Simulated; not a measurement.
**CH3FMoO2: one molecule under many settings**

How do the results and run time of CH3FMoO2 respond when the settings are drawn wide?

Method: the settings change from run to run; program: unnamed code, Gaussian basis.

1 further run of the same task is left out (for a known fault of the program).

### 1 The molecule

The geometry comes from an earlier relaxation with PBE0-D4 in a triple-zeta def2 set; it is a stationary point, not always the lowest conformer. Mo takes a core potential in def2 sets; no spin-orbit term is included.

SMILES `[CH3][Mo](=[O])(=[O])[F]`, 8 atoms, charge 0, spin multiplicity 1.

Atoms are counted from 1 here; the program's logs count them from 0.

Bond lengths: C1–Mo2 2.092 Å, C1–H6 1.092 Å, C1–H7 1.094 Å, C1–H8 1.094 Å, Mo2–O3 1.670 Å, Mo2–O4 1.670 Å, Mo2–F5 1.845 Å. Angles: Mo2–C1–H6 110.7°, Mo2–C1–H7 108.7°, Mo2–C1–H8 108.6°, H6–C1–H7 109.3°, H6–C1–H8 109.3°, H7–C1–H8 110.2°, C1–Mo2–O3 105.5°, C1–Mo2–O4 105.5°, C1–Mo2–F5 109.9°, O3–Mo2–O4 108.3°, O3–Mo2–F5 113.5°, O4–Mo2–F5 113.5°.

### 2 wB97M-V/def2-SVPD

Options: charge +1, multiplicity 2, atoms shaken by 0.15 Å, the search for lower states set to off.

in.yaml reads:

```yaml
crystal:
  periodic: [false, false, false]
  atoms:
    - {symbol: C, position_ang: [-0.646995, -0.202263, 0.320708]}
    - {symbol: Mo, position_ang: [1.270602, -0.012158, -0.309371]}
    - {symbol: O, position_ang: [1.960215, -1.086706, 0.540573]}
    - {symbol: O, position_ang: [0.831543, -0.252686, -1.995237]}
    - {symbol: F, position_ang: [1.754478, 1.645372, -0.213913]}
    - {symbol: H, position_ang: [-1.670497, -0.858712, 0.235886]}
    - {symbol: H, position_ang: [-0.905570, 0.264559, 1.197330]}
    - {symbol: H, position_ang: [-1.518313, 0.717160, 0.255828]}
basis:
  gaussian: {orbitals: def2-SVPD}
total_charge: 1
magnetization: {spin_polarized: true, initial_magnetization: 1}
hamiltonian: {xc: {name: wB97M-V}}
scf: {lower_state_search: off}
```

On the command line:

```console
$ dft run in.yaml --threads 4 --pin off --events-out ev --progress --plain --max-ram 10444MiB
```

The program printed, cut to the lines that bear on the results:

```text
Functional definition: wB97M-V
  name "wB97M-V"
  cite "Mardirossian & Head-Gordon, J. Chem. Phys. 144, 214110 (2016) doi:10.1063/1.4952647"
  cite "Becke, J. Chem. Phys. 107, 8554 (1997) doi:10.1063/1.475007"
  cite "Vydrov & Van Voorhis, J. Chem. Phys. 133, 244103 (2010) doi:10.1063/1.3521275"
  # Of w^i u^j: cxij and so on, Table III.
[...]
  gx(w, u) = 1 - cx + cx01*u + cx10*w
  gss(w, u) = css00 + css04*u^4 + css10*w + css20*w^2 + css43*w^4*u^3
  gos(w, u) = cos00 + cos10*w + (cos20 + cos21*u)*w^2 + (cos60 + cos61*u)*w^6
[...]
      + integral(e_c_pw_mod_opposite_spin*gos(b97_w_opposite, b97_u_opposite)) + vv10(b, c)
[...]
1237 factors; their error is unknown
441 factors; integrals over basis functions are off by at most 1.5e-5 eV
[...]
mean field -9729.97714024 eV, -357.5700646883 hartree, gradient 3.1e-6 eV, S^2 0.775043; 0 other end points of the search recorded, 0 dependent functions left out
reference -9729.97721028 eV, -357.5700672623 hartree; 24, 23 occupied and 123, 124 virtual orbitals, 1237 factors
Total energy: -9729.97721028 eV, -357.5700672623 hartree
Checks for a lower state left out: stability, starts, cluster_reference, orbital_swaps, neighbouring_geometries, increment
```

It took 14 s on 4 threads of Arm Neoverse V1, shared host; peak memory 0.53 GiB.

⟨S²⟩ 0.775.

### 3 BLYP/def2-mTZVP

This run has D4 dispersion.

in.yaml reads:

```yaml
crystal:
  periodic: [false, false, false]
  atoms:
    - {symbol: C, position_ang: [-1.012132, -0.026722, 0.394839]}
    - {symbol: Mo, position_ang: [0.934363, 0.007941, -0.369857]}
    - {symbol: O, position_ang: [1.754768, -1.196035, 0.445625]}
    - {symbol: O, position_ang: [0.792826, -0.445584, -1.970446]}
    - {symbol: F, position_ang: [1.668832, 1.685492, -0.141400]}
    - {symbol: H, position_ang: [-1.461406, -1.012753, 0.263293]}
    - {symbol: H, position_ang: [-0.974183, 0.213565, 1.461182]}
    - {symbol: H, position_ang: [-1.610769, 0.716897, -0.139036]}
basis:
  gaussian: {orbitals: def2-mTZVP}
hamiltonian: {xc: {name: BLYP}, dispersion: d4}
output: {forces: true}
```

The command is unchanged.

The program printed, cut to the lines that bear on the results:

```text
Functional definition: BLYP
  name "BLYP"
  cite "Becke, Phys. Rev. A 38, 3098 (1988) doi:10.1103/PhysRevA.38.3098"
  cite "Lee, Yang & Parr, Phys. Rev. B 37, 785 (1988) doi:10.1103/PhysRevB.37.785"
[...]
1058 factors; their error is unknown
[...]
mean field -9758.46391255 eV, -358.6169342620 hartree, gradient 1.7e-5 eV, S^2 0.000000; 0 other end points of the search recorded, 0 dependent functions left out
[...]
reference -9758.46432446 eV, -358.6169493994 hartree; 24, 24 occupied and 104, 104 virtual orbitals, 1058 factors
Total energy: -9758.85079959 eV, -358.6311520983 hartree
Atom 0 at    -1.012132    -0.026722     0.394839 Å, force    -0.350976    -0.030206     0.128931 eV/Å
Atom 1 at     0.934363     0.007941    -0.369857 Å, force    -1.143134     1.527122     0.931715 eV/Å
Atom 2 at     1.754768    -1.196035     0.445625 Å, force     1.400237    -2.069721     1.352574 eV/Å
Atom 3 at     0.792826    -0.445584    -1.970446 Å, force    -0.220916    -0.806274    -2.716467 eV/Å
Atom 4 at     1.668832     1.685492    -0.141400 Å, force     0.631785     1.388802     0.180013 eV/Å
Atom 5 at    -1.461406    -1.012753     0.263293 Å, force    -0.135151    -0.143088     0.009120 eV/Å
Atom 6 at    -0.974183     0.213565     1.461182 Å, force    -0.042619     0.029097     0.176816 eV/Å
Atom 7 at    -1.610769     0.716897    -0.139036 Å, force    -0.139226     0.104266    -0.062703 eV/Å
Dipole moment:    -0.418805     0.162047     0.217047 e Å
```

Run time: 1.4 s. Hardware: 4 threads of Arm Neoverse V1, shared host.

Largest force 2.842 eV/Å, dipole 2.40 D.

### 4 LC-wPBE/ANO-RCC-VTZP

This run has multiplicity 3, atoms shaken by 0.08 Å, a point charge of 0.50 e beside it, high accuracy, the search for lower states set to full.

in.yaml reads:

```yaml
crystal:
  periodic: [false, false, false]
  atoms:
    - {symbol: C, position_ang: [-1.073505, -0.024708, 0.410037]}
    - {symbol: Mo, position_ang: [1.039060, 0.059332, -0.447496]}
    - {symbol: O, position_ang: [1.815265, -1.256005, 0.423521]}
    - {symbol: O, position_ang: [0.781327, -0.367439, -1.993940]}
    - {symbol: F, position_ang: [1.834759, 1.578170, -0.152291]}
    - {symbol: H, position_ang: [-1.391833, -1.109324, 0.312933]}
    - {symbol: H, position_ang: [-0.959623, 0.237213, 1.574204]}
    - {symbol: H, position_ang: [-1.658187, 0.790278, -0.218636]}
basis:
  gaussian: {orbitals: ANO-RCC-VTZP, point_charges: [{charge: 0.50, position_ang: [4.339, -0.862, -0.274]}]}
magnetization: {spin_polarized: true, initial_magnetization: 2}
hamiltonian: {xc: {name: LC-wPBE}}
accuracy: high
scf: {lower_state_search: full}
output: {forces: true}
```

Launched as before.

The program printed, cut to the lines that bear on the results:

```text
Functional definition: LC-wPBE
  name "LC-wPBE"
  cite "Vydrov & Scuseria, J. Chem. Phys. 125, 234109 (2006) doi:10.1063/1.2409292"
  cite "Heyd & Scuseria, J. Chem. Phys. 120, 7274 (2004) doi:10.1063/1.1668634"
  cite "Ernzerhof & Perdew, J. Chem. Phys. 109, 3313 (1998) doi:10.1063/1.476928"
  cite "Perdew, Burke & Ernzerhof, Phys. Rev. Lett. 77, 3865 (1996) doi:10.1103/PhysRevLett.77.3865"
  parent pbe
[...]
4465 factors; integrals over basis functions are off by at most 4.6e-9 eV
912 factors; integrals over basis functions are off by at most 1.6e-9 eV
[...]
mean field -118053.23225908 eV, -4338.3762661663 hartree, gradient 8.7e-8 eV, S^2 2.008044; 12 other end points of the search recorded, 0 dependent functions left out
[...]
reference -118053.23225908 eV, -4338.3762661663 hartree; 39, 37 occupied and 191, 193 virtual orbitals, 4465 factors
Total energy: -118053.23225908 eV, -4338.3762661663 hartree
Relativity: scalar
Atom 0 at    -1.073505    -0.024708     0.410037 Å, force    -3.323158     0.854700     2.408738 eV/Å
Atom 1 at     1.039060     0.059332    -0.447496 Å, force    -0.741756    -6.742344     1.309298 eV/Å
Atom 2 at     1.815265    -1.256005     0.423521 Å, force    -0.174722     1.811607    -0.457375 eV/Å
Atom 3 at     0.781327    -0.367439    -1.993940 Å, force    -0.636646    -0.022104    -2.412729 eV/Å
Atom 4 at     1.834759     1.578170    -0.152291 Å, force     2.659493     5.069322     1.093056 eV/Å
Atom 5 at    -1.391833    -1.109324     0.312933 Å, force     0.709191     1.309889    -0.385600 eV/Å
Atom 6 at    -0.959623     0.237213     1.574204 Å, force     0.239337    -0.337001    -2.825151 eV/Å
Atom 7 at    -1.658187     0.790278    -0.218636 Å, force     1.550818    -1.786478     1.121399 eV/Å
Dipole moment:    -1.495284     0.516434     0.347688 e Å
```

Run time: 6.2 min. Hardware: 4 threads of Arm Neoverse V1, shared host; peak memory 2.7 GiB.

Largest force 6.908 eV/Å, dipole 7.78 D, ⟨S²⟩ 2.008.

### 5 wB97X/def2-TZVP

Set apart from the defaults: atoms shaken by 0.08 Å.

in.yaml reads:

```yaml
crystal:
  periodic: [false, false, false]
  atoms:
    - {symbol: C, position_ang: [-1.019510, -0.036427, 0.357370]}
    - {symbol: Mo, position_ang: [0.806876, -0.038444, -0.389271]}
    - {symbol: O, position_ang: [1.700384, -1.176527, 0.492006]}
    - {symbol: O, position_ang: [0.814885, -0.443131, -1.866986]}
    - {symbol: F, position_ang: [1.564655, 1.715475, -0.133654]}
    - {symbol: H, position_ang: [-1.525196, -1.090812, 0.236581]}
    - {symbol: H, position_ang: [-0.983712, 0.319473, 1.507395]}
    - {symbol: H, position_ang: [-1.690323, 0.792036, -0.085827]}
basis:
  gaussian: {orbitals: def2-TZVP}
hamiltonian: {xc: {name: wB97X}}
```

The command is unchanged.

The program printed, cut to the lines that bear on the results:

```text
Functional definition: wB97X
  name "wB97X"
  cite "Chai & Head-Gordon, J. Chem. Phys. 128, 084106 (2008) doi:10.1063/1.2834918"
  cite "Becke, J. Chem. Phys. 107, 8554 (1997) doi:10.1063/1.475007"
[...]
  # The coefficients of nought are those of the uniform gas.
[...]
      + exact_x_lr(omega)
[...]
      + integral(e_c_pw_opposite_spin*poly(b97_u_opposite, 1, cos1, cos2, cos3, cos4))
1110 factors; their error is unknown
266 factors; integrals over basis functions are off by at most 1.0e-5 eV
[...]
mean field -9756.44807493 eV, -358.5428535955 hartree, gradient 2.3e-5 eV, S^2 0.000000; 0 other end points of the search recorded, 0 dependent functions left out
reference -9756.44803121 eV, -358.5428519890 hartree; 24, 24 occupied and 158, 158 virtual orbitals, 1110 factors
Total energy: -9756.44803121 eV, -358.5428519890 hartree
```

Wall time 4.8 s (4 threads of Arm Neoverse V1, shared host).

### 6 B3LYP5/STO-3G

in.yaml reads:

```yaml
crystal:
  periodic: [false, false, false]
  atoms:
    - {symbol: C, position_ang: [-1.012132, -0.026722, 0.394839]}
    - {symbol: Mo, position_ang: [0.934363, 0.007941, -0.369857]}
    - {symbol: O, position_ang: [1.754768, -1.196035, 0.445625]}
    - {symbol: O, position_ang: [0.792826, -0.445584, -1.970446]}
    - {symbol: F, position_ang: [1.668832, 1.685492, -0.141400]}
    - {symbol: H, position_ang: [-1.461406, -1.012753, 0.263293]}
    - {symbol: H, position_ang: [-0.974183, 0.213565, 1.461182]}
    - {symbol: H, position_ang: [-1.610769, 0.716897, -0.139036]}
basis:
  gaussian: {orbitals: STO-3G}
hamiltonian: {xc: {name: B3LYP5}}
```

Same command.

The program printed, cut to the lines that bear on the results:

```text
Functional definition: B3LYP5
  name "B3LYP5"
  cite "Stephens, Devlin, Chabalowski & Frisch, J. Phys. Chem. 98, 11623 (1994) doi:10.1021/j100096a001"
  cite "Becke, Phys. Rev. A 38, 3098 (1988) doi:10.1103/PhysRevA.38.3098"
  cite "Lee, Yang & Parr, Phys. Rev. B 37, 785 (1988) doi:10.1103/PhysRevB.37.785"
  cite "Vosko, Wilk & Nusair, Can. J. Phys. 58, 1200 (1980) doi:10.1139/p80-159"
[...]
663 factors; integrals over basis functions are off by at most 3.4e-4 eV
[...]
mean field -114938.19077891 eV, -4223.9006032210 hartree, gradient 1.4e-5 eV, S^2 0.000000; 0 other end points of the search recorded, 0 dependent functions left out
reference -114938.19094651 eV, -4223.9006093802 hartree; 38, 38 occupied and 12, 12 virtual orbitals, 663 factors
Total energy: -114938.19094651 eV, -4223.9006093802 hartree
```

Run time: 0.75 s. Hardware: 4 threads of Arm Neoverse V1, shared host.

[end of part 1 of 2]
